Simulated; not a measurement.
# Si: Ga on a Si site

Aim: put Ga on a Si site into a supercell of Si (I4/mmm host), relax it, and see where its spin, its levels and any extra charge sit.

Method: DFT PBE, scalar-relativistic, plane waves, PAW.

### 1 The system as given

Symmetry: I4/mmm, No. 139, tetragonal system. The conventional cell has a = 6.651 Å, b = 6.651 Å, c = 3.845 Å, α = 90.00°, β = 90.00°, γ = 90.00°. Si (site symmetry m2m) is surrounded by 4 Si at 2.34 to 2.38 Å.

Coordinates:

```cif
data_structure
_symmetry_space_group_name_H-M 'I4/mmm'
_symmetry_Int_Tables_number 139
_cell_length_a 6.6509
_cell_length_b 6.6509
_cell_length_c 3.8448
_cell_angle_alpha 90.000
_cell_angle_beta 90.000
_cell_angle_gamma 90.000
_cell_volume 170.07
loop_
_atom_site_label
_atom_site_type_symbol
_atom_site_symmetry_multiplicity
_atom_site_Wyckoff_symbol
_atom_site_fract_x
_atom_site_fract_y
_atom_site_fract_z
_atom_site_occupancy
Si1 Si 8 h 0.17880 0.17880 0.00000 1
```

The runs take a perfect supercell of 64 atoms; the defect goes to fractional position (0.134, 0.955, 0.955).

### 2 The perfect supercell

input.yaml

```yaml
crystal:
  lattice:
    - [6.650888, 6.650889, 3.844771]
    - [-9.976333, 3.325444, 1.922386]
    - [3.325444, -9.976333, 9.611928]
  atoms:
    - { symbol: Si, position: [0.134101, 0.9553, 0.9553] }
    - { symbol: Si, position: [0.384101, 0.7053, 0.7053] }
    - { symbol: Si, position: [0.134101, 0.7053, 0.2053] }
    - { symbol: Si, position: [0.634101, 0.4553, 0.4553] }
    - { symbol: Si, position: [0.884101, 0.2053, 0.2053] }
    - { symbol: Si, position: [0.384101, 0.4553, 0.9553] }
    - { symbol: Si, position: [0.634101, 0.2053, 0.7053] }
    - { symbol: Si, position: [0.134101, 0.4553, 0.4553] }
    - { symbol: Si, position: [0.384101, 0.2053, 0.2053] }
    - { symbol: Si, position: [0.134101, 0.2053, 0.7053] }
    - { symbol: Si, position: [0.884101, 0.9553, 0.4553] }
    - { symbol: Si, position: [0.634101, 0.9553, 0.9553] }
    - { symbol: Si, position: [0.884101, 0.7053, 0.7053] }
    - { symbol: Si, position: [0.384101, 0.9553, 0.4553] }
    - { symbol: Si, position: [0.634101, 0.7053, 0.2053] }
    - { symbol: Si, position: [0.884101, 0.4553, 0.9553] }
    - { symbol: Si, position: [0.115899, 0.5447, 0.0447] }
    - { symbol: Si, position: [0.365899, 0.2947, 0.7947] }
    - { symbol: Si, position: [0.615899, 0.0447, 0.5447] }
    - { symbol: Si, position: [0.115899, 0.2947, 0.2947] }
    - { symbol: Si, position: [0.365899, 0.0447, 0.0447] }
    - { symbol: Si, position: [0.115899, 0.0447, 0.5447] }
    - { symbol: Si, position: [0.865899, 0.7947, 0.2947] }
    - { symbol: Si, position: [0.615899, 0.7947, 0.7947] }
    - { symbol: Si, position: [0.865899, 0.5447, 0.5447] }
    - { symbol: Si, position: [0.365899, 0.7947, 0.2947] }
    - { symbol: Si, position: [0.615899, 0.5447, 0.0447] }
    - { symbol: Si, position: [0.115899, 0.7947, 0.7947] }
    - { symbol: Si, position: [0.365899, 0.5447, 0.5447] }
    - { symbol: Si, position: [0.865899, 0.2947, 0.7947] }
    - { symbol: Si, position: [0.615899, 0.2947, 0.2947] }
    - { symbol: Si, position: [0.865899, 0.0447, 0.0447] }
    - { symbol: Si, position: [0.0447, 0.134101, 0.9553] }
    - { symbol: Si, position: [0.2947, 0.884101, 0.7053] }
    - { symbol: Si, position: [0.5447, 0.634101, 0.4553] }
    - { symbol: Si, position: [0.0447, 0.884101, 0.2053] }
    - { symbol: Si, position: [0.2947, 0.634101, 0.9553] }
    - { symbol: Si, position: [0.0447, 0.634101, 0.4553] }
    - { symbol: Si, position: [0.7947, 0.384101, 0.2053] }
    - { symbol: Si, position: [0.5447, 0.384101, 0.7053] }
    - { symbol: Si, position: [0.7947, 0.134101, 0.4553] }
    - { symbol: Si, position: [0.2947, 0.384101, 0.2053] }
    - { symbol: Si, position: [0.5447, 0.134101, 0.9553] }
    - { symbol: Si, position: [0.0447, 0.384101, 0.7053] }
    - { symbol: Si, position: [0.2947, 0.134101, 0.4553] }
    - { symbol: Si, position: [0.7947, 0.884101, 0.7053] }
    - { symbol: Si, position: [0.5447, 0.884101, 0.2053] }
    - { symbol: Si, position: [0.7947, 0.634101, 0.9553] }
    - { symbol: Si, position: [0.2053, 0.615899, 0.7947] }
    - { symbol: Si, position: [0.4553, 0.365899, 0.5447] }
    - { symbol: Si, position: [0.7053, 0.115899, 0.2947] }
    - { symbol: Si, position: [0.2053, 0.365899, 0.0447] }
    - { symbol: Si, position: [0.4553, 0.115899, 0.7947] }
    - { symbol: Si, position: [0.2053, 0.115899, 0.2947] }
    - { symbol: Si, position: [0.9553, 0.865899, 0.0447] }
    - { symbol: Si, position: [0.7053, 0.865899, 0.5447] }
    - { symbol: Si, position: [0.9553, 0.615899, 0.2947] }
    - { symbol: Si, position: [0.4553, 0.865899, 0.0447] }
    - { symbol: Si, position: [0.7053, 0.615899, 0.7947] }
    - { symbol: Si, position: [0.2053, 0.865899, 0.5447] }
    - { symbol: Si, position: [0.4553, 0.615899, 0.2947] }
    - { symbol: Si, position: [0.9553, 0.365899, 0.5447] }
    - { symbol: Si, position: [0.7053, 0.365899, 0.0447] }
    - { symbol: Si, position: [0.9553, 0.115899, 0.7947] }
basis:
  ecutwfc: 420
  fft_grid_basis: typed
kpoints:
  mp_grid: { grid: [1, 1, 1] }
hamiltonian:
  xc: pbe
  pseudopotentials: { kind: paw }
scf:
  occupations: { method: gaussian, width: 0.05 }
output:
  forces: true
  stress: false
  eigenvalues: true
  bader: false
  write_density: true
  volumetric_format: npy
```

Launch:

```sh
$ dft run input.yaml --threads 4 --pin off --max-ram 10240MiB --backend cpu --events-out ev --progress --plain --runs-dir out
```

What it wrote (excerpt; [...] marks lines left out):

```text
Warning: RAYON_NUM_THREADS=4 ignored (pool sized by the plan → 4); use --threads N
[...]
Pseudopotentials: kind: paw
Pseudopotential: Si, paw, valence charge 4, recommended cutoff 420 eV (normal), Si.paw
Functional definition: PBE
[...]
Crystal: 64 atoms, lattice volume = 1360.567 Å³
Basis set: ecut = 420 eV, 26559 PW (Γ), exchange–correlation on 144×144×192 points (8 copies of the dense FFT grid, shifted against one another)
Bands: 192, of which v1, the nominal top of the filled ones, is band 128 counted from 1 (127 counted from 0)
Symmetry: 32 space group operations
Space group: I4/mmm (ITA 139), of the structure as read, at distance tolerance 1.1e-4 Å
k-points: 1
[...]
SCF iter   7: F=-40683.905815 eV  HF=-40683.905815 eV  |F-HF|=8.55e-9  |Δ(HF+E_count)|=   1.15e-7  Δρ=7.70e-7  dr2=1.49e-8  ethr=3.91e-11  ⟨swp⟩=11.0  Hψ=646  notcnv=0
[...]
SCF converged after 7 iterations
Free energy (F): -40683.905815 eV
[...]
E sigma→0 (E₀):  -40683.905815 eV
Fermi energy:    5.932185 eV
[...]
--- Forces (eV/Å), atoms counted from 1 ---
  atom   1  Si     0.01428833     0.00999233    -0.23349947
  atom   2  Si     0.01428833     0.00999233    -0.23349947
  atom   3  Si     0.01428833     0.00999233    -0.23349947
  atom   4  Si     0.01428833     0.00999233    -0.23349947
  atom   5  Si     0.01428833     0.00999233    -0.23349947
  atom   6  Si     0.01428833     0.00999233    -0.23349947
  atom   7  Si     0.01428833     0.00999233    -0.23349947
  atom   8  Si     0.01428833     0.00999233    -0.23349947
[...]
--- Band table (eV) ---
[...]
```

It took 2.3 s on 4 threads of Intel Xeon 6975P-C (Granite Rapids), shared host; peak memory 1.1 GiB.

### 3 Relaxing the defect cell

Atoms within 3.2 Å of the site are nudged at random by about 0.03 Å, and the nearest get small starting moments, so that symmetry and spin can break.

Edit input.yaml of step 2 so:

```diff
@@ -6,3 +6,3 @@
   atoms:
-    - { symbol: Si, position: [0.134101, 0.9553, 0.9553] }
+    - { symbol: Ga, position: [0.137656446, 0.95552525, 0.9543158383], spin: 0.5 }
     - { symbol: Si, position: [0.384101, 0.7053, 0.7053] }
@@ -26,3 +26,3 @@
     - { symbol: Si, position: [0.115899, 0.2947, 0.2947] }
-    - { symbol: Si, position: [0.365899, 0.0447, 0.0447] }
+    - { symbol: Si, position: [0.3623769771, 0.0467690455, 0.0454087975], spin: 0.5 }
     - { symbol: Si, position: [0.115899, 0.0447, 0.5447] }
@@ -33,3 +33,3 @@
     - { symbol: Si, position: [0.615899, 0.5447, 0.0447] }
-    - { symbol: Si, position: [0.115899, 0.7947, 0.7947] }
+    - { symbol: Si, position: [0.1156674462, 0.795622128, 0.7958666697], spin: 0.5 }
     - { symbol: Si, position: [0.365899, 0.5447, 0.5447] }
@@ -38,3 +38,3 @@
     - { symbol: Si, position: [0.865899, 0.0447, 0.0447] }
-    - { symbol: Si, position: [0.0447, 0.134101, 0.9553] }
+    - { symbol: Si, position: [0.0482300796, 0.1328768846, 0.9572037873], spin: 0.5 }
     - { symbol: Si, position: [0.2947, 0.884101, 0.7053] }
@@ -60,3 +60,3 @@
     - { symbol: Si, position: [0.2053, 0.115899, 0.2947] }
-    - { symbol: Si, position: [0.9553, 0.865899, 0.0447] }
+    - { symbol: Si, position: [0.95644676, 0.8674422401, 0.044483623], spin: 0.5 }
     - { symbol: Si, position: [0.7053, 0.865899, 0.5447] }
@@ -70,2 +70,4 @@
     - { symbol: Si, position: [0.9553, 0.115899, 0.7947] }
+magnetization:
+  spin_polarized: true
 basis:
@@ -83,5 +85,10 @@
   stress: false
-  eigenvalues: true
+  eigenvalues: false
   bader: false
-  write_density: true
+  write_density: false
   volumetric_format: npy
+  populations: true
+relax:
+  adjacent_minimum: "off"
+  max_steps: 30
+  f_tol: 0.05
```

Launch:

```sh
$ dft run input.yaml --threads 4 --pin off --max-ram 10240MiB --backend cpu --events-out ev --progress --plain --runs-dir out
```

What it wrote:

```text
settings of this run that can trade accuracy for cost: output.eigenvalues: false. Do not mix this run's numbers with those of runs without the same settings; the input reference describes each key
Warning: RAYON_NUM_THREADS=4 ignored (pool sized by the plan → 4); use --threads N
Engine: dft, x86_64-unknown-linux-gnu
Pseudopotentials: kind: paw
Pseudopotential: Ga, paw, valence charge 13, recommended cutoff 420 eV (normal), Ga.paw
Pseudopotential: Si, paw, valence charge 4, recommended cutoff 420 eV (normal), Si.paw
Functional definition: PBE
  parameter kappa = 0.804
  parameter beta = 0.06672455060314922
  exchange = pbe_x(kappa = kappa, mu = beta*pi^2/3)
  correlation = pbe_c(beta = beta)
Crystal: 64 atoms, lattice volume = 1360.567 Å³
Basis set: ecut = 420 eV, 26559 PW (Γ), exchange–correlation on 144×144×192 points (8 copies of the dense FFT grid, shifted against one another)
Bands: 198, of which v1, the nominal top of the filled ones, is band 133 counted from 1 (132 counted from 0)
Symmetry: 1 space group operations
Space group: P1 (ITA 1), of the structure as read, at distance tolerance 1.1e-4 Å
Magnetic group: BNS 1.1 (UNI 1), of the structure as read, at distance tolerance 1.1e-4 Å
k-points: 1
Non-local potential: Ga, projectors of the file, l = 0: 2, l = 1: 2, l = 2: 3, l = 3: 1
Non-local potential: Si, projectors of the file, l = 0: 2, l = 1: 2, l = 2: 2
PAW form: soft (Blöchl's): semilocal exchange-correlation on the pseudo side does not see the compensation charge
PAW one-centre angular grid: Ga, 590 points (default); XC on 64 Gauss nodes
PAW one-centre angular grid: Si, 110 points (default); XC on 64 Gauss nodes
Initial density: superposition of atomic densities (chi_scale 0.1, normalization cell)
Starting moments: Σ|m| = 2.5 μB on 5 of 64 sites
Initial wavefunctions: pseudopotential atomic-orbital guess
Functional: x = pbe(κ = 0.804, μ = 0.2195149727645171), c = pbe(β = 0.06672455060314922)
SCF iter   1: F=—  HF=-43836.586375 eV  |F-HF|=—  |Δ(HF+E_count)|=         —  Δρ=2.35e-2 (↑2.35e-2 ↓2.32e-2)  dr2=2.75e1  dr2_m=5.55e-1  M=0.962 μB ∫|m|=1.109 μB  β_m=0.30  ethr=3.10e-3  ⟨swp⟩=6.0  Hψ=1857  notcnv=0  defer=39
preconditioner: auto → Kerker (q_TF=auto, 2.077 Å⁻¹)  [metal: Δε(μ)=0.014 eV  Ē_g=8.215 eV  σ=0.050 eV  W_gap=0.16  n_scr=204 (ndim 8)  ℏωp=16.4 eV  f_vac=0.000  D(μ)=23.47/eV (n_scr^D=124)]
spin=Collinear: Kerker preconditioning applied to the charge; magnetization (m = ρ↑ − ρ↓) channel mixes plain (no charge-response kernel on spin).
SCF iter   2: F=—  HF=-43834.156121 eV  |F-HF|=—  |Δ(HF+E_count)|=    2.43e0  Δρ=1.79e-2 (↑1.79e-2 ↓1.78e-2)  dr2=1.71e1  dr2_m=2.80e-1  M=0.939 μB ∫|m|=1.061 μB  β_m=0.30  ethr=3.10e-3  ⟨swp⟩=1.0  Hψ=456  notcnv=0  defer=43
SCF iter   3: F=—  HF=-43829.861520 eV  |F-HF|=—  |Δ(HF+E_count)|=    4.29e0  Δρ=4.94e-3 (↑4.24e-3 ↓4.94e-3)  dr2=5.57e-1  dr2_m=1.40e-1  M=0.874 μB ∫|m|=0.986 μB  β_m=0.30  ethr=3.10e-3  ⟨swp⟩=2.0  Hψ=546  notcnv=0  defer=43
SCF iter   4: F=—  HF=-43829.941328 eV  |F-HF|=—  |Δ(HF+E_count)|=   7.98e-2  Δρ=3.50e-3 (↑3.19e-3 ↓3.50e-3)  dr2=3.76e-1  dr2_m=7.13e-2  M=0.843 μB ∫|m|=0.945 μB  β_m=0.30  ethr=2.10e-4  ⟨swp⟩=2.0  Hψ=460  notcnv=0  defer=118
SCF iter   5: F=—  HF=-43830.179859 eV  |F-HF|=—  |Δ(HF+E_count)|=   2.39e-1  Δρ=1.98e-3 (↑1.98e-3 ↓1.55e-3)  dr2=1.76e-2  dr2_m=3.61e-2  M=0.818 μB ∫|m|=0.911 μB  β_m=0.30  ethr=1.42e-4  ⟨swp⟩=2.0  Hψ=556  notcnv=0  defer=118
SCF iter   6: F=—  HF=-43830.187482 eV  |F-HF|=—  |Δ(HF+E_count)|=   7.62e-3  Δρ=1.28e-3 (↑1.28e-3 ↓1.24e-3)  dr2=7.19e-3  dr2_m=1.86e-2  M=0.790 μB ∫|m|=0.878 μB  β_m=0.30  ethr=6.65e-6  ⟨swp⟩=2.0  Hψ=543  notcnv=0  defer=118
SCF iter   7: F=—  HF=-43830.192531 eV  |F-HF|=—  |Δ(HF+E_count)|=   5.05e-3  Δρ=9.09e-4 (↑8.78e-4 ↓9.09e-4)  dr2=2.55e-3  dr2_m=9.65e-3  M=0.764 μB ∫|m|=0.850 μB  β_m=0.30  ethr=2.72e-6  ⟨swp⟩=2.0  Hψ=544  notcnv=0  defer=118
Mixer restart at iter 7: flushing history
[... 155 lines left out ...]
    - { symbol: Si, position: [0.7951849095022847, 0.13333752213055666, 0.4548007634986617] }
    - { symbol: Si, position: [0.29525369031636417, 0.38460315537218837, 0.2046444753898929] }
    - { symbol: Si, position: [0.5487063551548592, 0.1359908842783648, 0.9547318687754033] }
    - { symbol: Si, position: [0.04579079050433038, 0.38265517678303307, 0.7042421201560325] }
    - { symbol: Si, position: [0.2941474566373159, 0.13448024993632993, 0.45492784510106987] }
    - { symbol: Si, position: [0.7947782357303899, 0.8845683831307267, 0.7058964152495629] }
    - { symbol: Si, position: [0.5459484215059931, 0.8832623452024271, 0.20480443672377957] }
    - { symbol: Si, position: [0.790567643918781, 0.6331531221971691, 0.9564496398851451] }
    - { symbol: Si, position: [0.20378145574830236, 0.6150820466997586, 0.7936615881211382] }
    - { symbol: Si, position: [0.45474585798851486, 0.36577889736547853, 0.5451695298504322] }
    - { symbol: Si, position: [0.706396862757817, 0.11512655853111964, 0.29448888994196537] }
    - { symbol: Si, position: [0.2022836981086807, 0.36911112190851814, 0.04583365562893599] }
    - { symbol: Si, position: [0.455890723233905, 0.11478323705117655, 0.7943316675702208] }
    - { symbol: Si, position: [0.20581351231259723, 0.11596484660245837, 0.2945086077768556] }
    - { symbol: Si, position: [0.9517037703483723, 0.8615497446729858, 0.04750508762148997] }
    - { symbol: Si, position: [0.7038053451987687, 0.866466543311549, 0.5464489490620155] }
    - { symbol: Si, position: [0.9561007594590814, 0.6154338612389977, 0.29484785111464595] }
    - { symbol: Si, position: [0.4577859529676943, 0.8663683806468234, 0.04491458065952847] }
    - { symbol: Si, position: [0.7052016093711482, 0.6153807842724236, 0.7953990898130815] }
    - { symbol: Si, position: [0.20673381728203927, 0.8653748549819971, 0.543222473490759] }
    - { symbol: Si, position: [0.4540191663965487, 0.6164865647421454, 0.2954449436876595] }
    - { symbol: Si, position: [0.9549174234016405, 0.3652532887543929, 0.5445966242018538] }
    - { symbol: Si, position: [0.7081846607866542, 0.366779168812342, 0.044414887925796176] }
    - { symbol: Si, position: [0.9541728543359322, 0.11698628134671563, 0.7955534977326786] }
--- Löwdin populations: 64 sites ---
  site symbol       q [e]    m [muB]
     0     Ga     13.2057     0.0604
     1     Si      3.9482     0.0182
     2     Si      3.9546     0.0016
     3     Si      3.9595     0.0012
     4     Si      3.9545     0.0109
     5     Si      3.9524     0.0094
     6     Si      3.9559     0.0019
     7     Si      3.9558     0.0036
     8     Si      3.9467     0.0068
     9     Si      3.9529     0.0132
    10     Si      3.9524     0.0068
    11     Si      3.9475     0.0250
    12     Si      3.9426     0.0134
    13     Si      3.9568     0.0001
    14     Si      3.9504     0.0194
    15     Si      3.9580     0.0005
    16     Si      3.9500     0.0293
    17     Si      3.9522     0.0051
    18     Si      3.9526     0.0074
    19     Si      3.9545     0.0094
    20     Si      3.9543     0.0523
    21     Si      3.9561    -0.0011
    22     Si      3.9609    -0.0011
    23     Si      3.9558     0.0121
    24     Si      3.9549     0.0028
    25     Si      3.9533     0.0051
    26     Si      3.9593    -0.0014
    27     Si      3.9614     0.0192
    28     Si      3.9537     0.0073
    29     Si      3.9505     0.0269
    30     Si      3.9520     0.0131
    31     Si      3.9332     0.0276
    32     Si      3.9432     0.1326
    33     Si      3.9555     0.0050
    34     Si      3.9568     0.0145
    35     Si      3.9539     0.0036
    36     Si      3.9626    -0.0012
    37     Si      3.9595     0.0011
    38     Si      3.9559     0.0069
    39     Si      3.9597     0.0099
    40     Si      3.9645    -0.0019
    41     Si      3.9539     0.0229
    42     Si      3.9484     0.0117
    43     Si      3.9618    -0.0019
    44     Si      3.9595     0.0020
    45     Si      3.9533     0.0256
    46     Si      3.9632     0.0029
    47     Si      3.9496     0.0015
    48     Si      3.9458     0.0392
    49     Si      3.9597     0.0017
    50     Si      3.9529     0.0248
    51     Si      3.9623    -0.0036
    52     Si      3.9614     0.0034
    53     Si      3.9566     0.0045
    54     Si      3.9726     0.0160
    55     Si      3.9650     0.0005
    56     Si      3.9598     0.0023
    57     Si      3.9353     0.0574
    58     Si      3.9564     0.0067
    59     Si      3.9624    -0.0002
    60     Si      3.9617     0.0008
    61     Si      3.9568     0.0112
    62     Si      3.9586     0.0011
    63     Si      3.9561     0.0031
  spilling = 0.009911 (of n_electrons = 265.000000)
settings of this run that can trade accuracy for cost: output.eigenvalues: false. Do not mix this run's numbers with those of runs without the same settings; the input reference describes each key
```

It took 56 s on 4 threads of Intel Xeon 6975P-C (Granite Rapids), shared host; peak memory 1.9 GiB.

| step | energy from step 1 (eV) | largest force component (eV/Å) |
| --- | --- | --- |
| 1 | 0.000 | 1.053 |
| 2 | -0.199 | 0.330 |
| 3 | 0.107 | 0.690 |
| 4 | -0.228 | 0.089 |
| 5 | -0.231 | 0.070 |
| 6 | -0.234 | 0.089 |
| 7 | -0.236 | 0.037 |
| 8 | -0.236 | 0.037 |

[end of part 1 of 3]
